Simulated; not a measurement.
**Li (R-3m): test of the smearing width from a Python script**

How much does the smearing width move the energy of Li (R-3m)? The task is a test of the smearing width, for Li (R-3m).

Computed with an electronic-structure code through its Python package. Level of theory: DFT PBE+D3(BJ), plane waves, PAW.

### 1 The system

Symmetry: R-3m, No. 166, trigonal system. The conventional cell has a = 3.101 Å, b = 3.101 Å, c = 22.765 Å, α = 90.00°, β = 90.00°, γ = 120.00°. Li (site symmetry -3m) is surrounded by 12 Li at 3.10 Å. Li (site symmetry 3m) is surrounded by 12 Li at 3.09 to 3.10 Å.

No structure file is read: the coordinates are typed or built in the script.

### 2 The code

The input, run_smear.py:

```python
"""Smearing width test for Li."""

import dft as az
from pymatgen.core import Lattice, Structure
from pymatgen.io.ase import AseAtomsAdaptor

pmg_structure = Structure(
    Lattice([(1.5505, 0.89518159, 7.5883), (-1.5505, 0.89518159, 7.5883), (0.0, -1.79036318, 7.5883)]),
    ["Li", "Li", "Li"],
    [
        (0.0, 0.0, 0.0),
        (0.222, 0.222, 0.222),
        (0.778, 0.778, 0.778),
    ],
)
system = az.Crystal.from_ase(AseAtomsAdaptor.get_atoms(pmg_structure))

calculation = (
    system.calculation()
    .kpoints(10, 10, 10)
    .functional("PBE", dispersion="d3bj")
    .pseudopotentials("paw")
    .basis(38 * az.Ry)
    .stress()
)

rows = []
for value in [0.3, 0.2, 0.1, 0.05]:
    report = calculation.occupations("gaussian", width=value).run().report
    rows.append((value, report["free_energy_ev"] / len(report["lattice"]["sites"]), report["n_iterations"], sum(report["stress_gpa"][i][i] for i in range(3)) / 3, report["n_kpoints"]))

print("  width (eV)   F/atom (eV)    iterations       P (GPa)      k-points")
for row in rows:
    print(f"{str(row[0]):>12s}  {row[1]:12.5f}  {row[2]:12d}  {row[3]:12.3f}  {row[4]:12d}")

# the last row is the reference
for row in rows[:-1]:
    shift = 1000 * (row[1] - rows[-1][1])
    print(f"{row[0]}: {shift:+.2f} meV/atom" + ("  (within 2 meV)" if abs(shift) < 2 else ""))
```

### 3 What the engine is handed

The package turns the script's settings into the engine's input (first run):

```yaml
crystal:
  lattice:
    - [1.5505, 0.89518159, 7.5883]
    - [-1.5505, 0.89518159, 7.5883]
    - [0.0, -1.79036318, 7.5883]
  atoms:
    - { symbol: Li, position: [0.0, 0.0, 0.0] }
    - { symbol: Li, position: [0.222, 0.222, 0.222] }
    - { symbol: Li, position: [0.7779999999999999, 0.778, 0.7779999999999999] }
basis:
  ecutwfc: 517.016338673772
kpoints:
  mp_grid:
    grid: [10, 10, 10]
hamiltonian:
  xc: pbe
  dispersion: d3bj
  pseudopotentials:
    kind: paw
scf:
  occupations:
    method: gaussian
    width: 0.3
output:
  stress: true
```

### 4 Running it

Command:

```console
$ python run_smear.py
```

Log:

```text
  width (eV)   F/atom (eV)    iterations       P (GPa)      k-points
         0.3    -204.86075             6        -1.732           116
         0.2    -204.85463             6        -1.747           116
         0.1    -204.85094             6        -1.752           116
        0.05    -204.84998             6        -1.753           116
0.3: -10.76 meV/atom
0.2: -4.65 meV/atom
0.1: -0.95 meV/atom  (within 2 meV)
```

It took 12 s on 1 thread of Arm Neoverse V2, shared host; peak memory 0.48 GiB.

### 5 Inputs of later runs

The engine's inputs for the other runs:

Run 2, against run 1:

```diff
@@ -23 +23 @@
-    width: 0.3
+    width: 0.2
```

Run 3, against run 1:

```diff
@@ -23 +23 @@
-    width: 0.3
+    width: 0.1
```

Run 4, against run 1:

```diff
@@ -23 +23 @@
-    width: 0.3
+    width: 0.05
```

Lines on the test bed's own set-up are left out of the output.

### 6 The runs side by side

The 4 runs, in the order started:

```tsv
run	width (eV)	energy from run 4 (meV/atom)	the same at zero width (meV/atom)	pressure (GPa)	SCF cycles	CPU time (s)
1	0.3	-10.76	-0.14	-1.73	6	2.9
2	0.2	-4.65	-0.05	-1.75	6	2.8
3	0.1	-0.95	-0.02	-1.75	6	2.8
4	0.05	0.00	0.00	-1.75	6	2.8
```

Energies are free energies F = E - TS of the smeared occupations. 

### 7 Outcome

| quantity | value |
| --- | --- |
| runs compared | 4 |
| last run but one, from the last | -0.95 meV/atom |
| within 5 meV/atom of the last run from | 0.2 |

In words: Going from 0.05 to 0.3 eV changes F by -10.8 meV an atom. With this scheme F falls roughly as the square of the width; the report's estimate for zero width (energy_sigma0_ev) moves by only -0.1 meV. The pressure moves from -1.75 to -1.73 GPa. The mesh is modest for a metal, so energies can be off by several to tens of meV an atom and pressures by half a GPa or more; differences at equal mesh fare better. The free energy holds a sizeable smearing term, which stands for no physical temperature. The narrowest width needs the finest mesh, so the last row is no converged reference. Pressure is positive in compression. This isn't the structure that Li takes at ambient conditions.
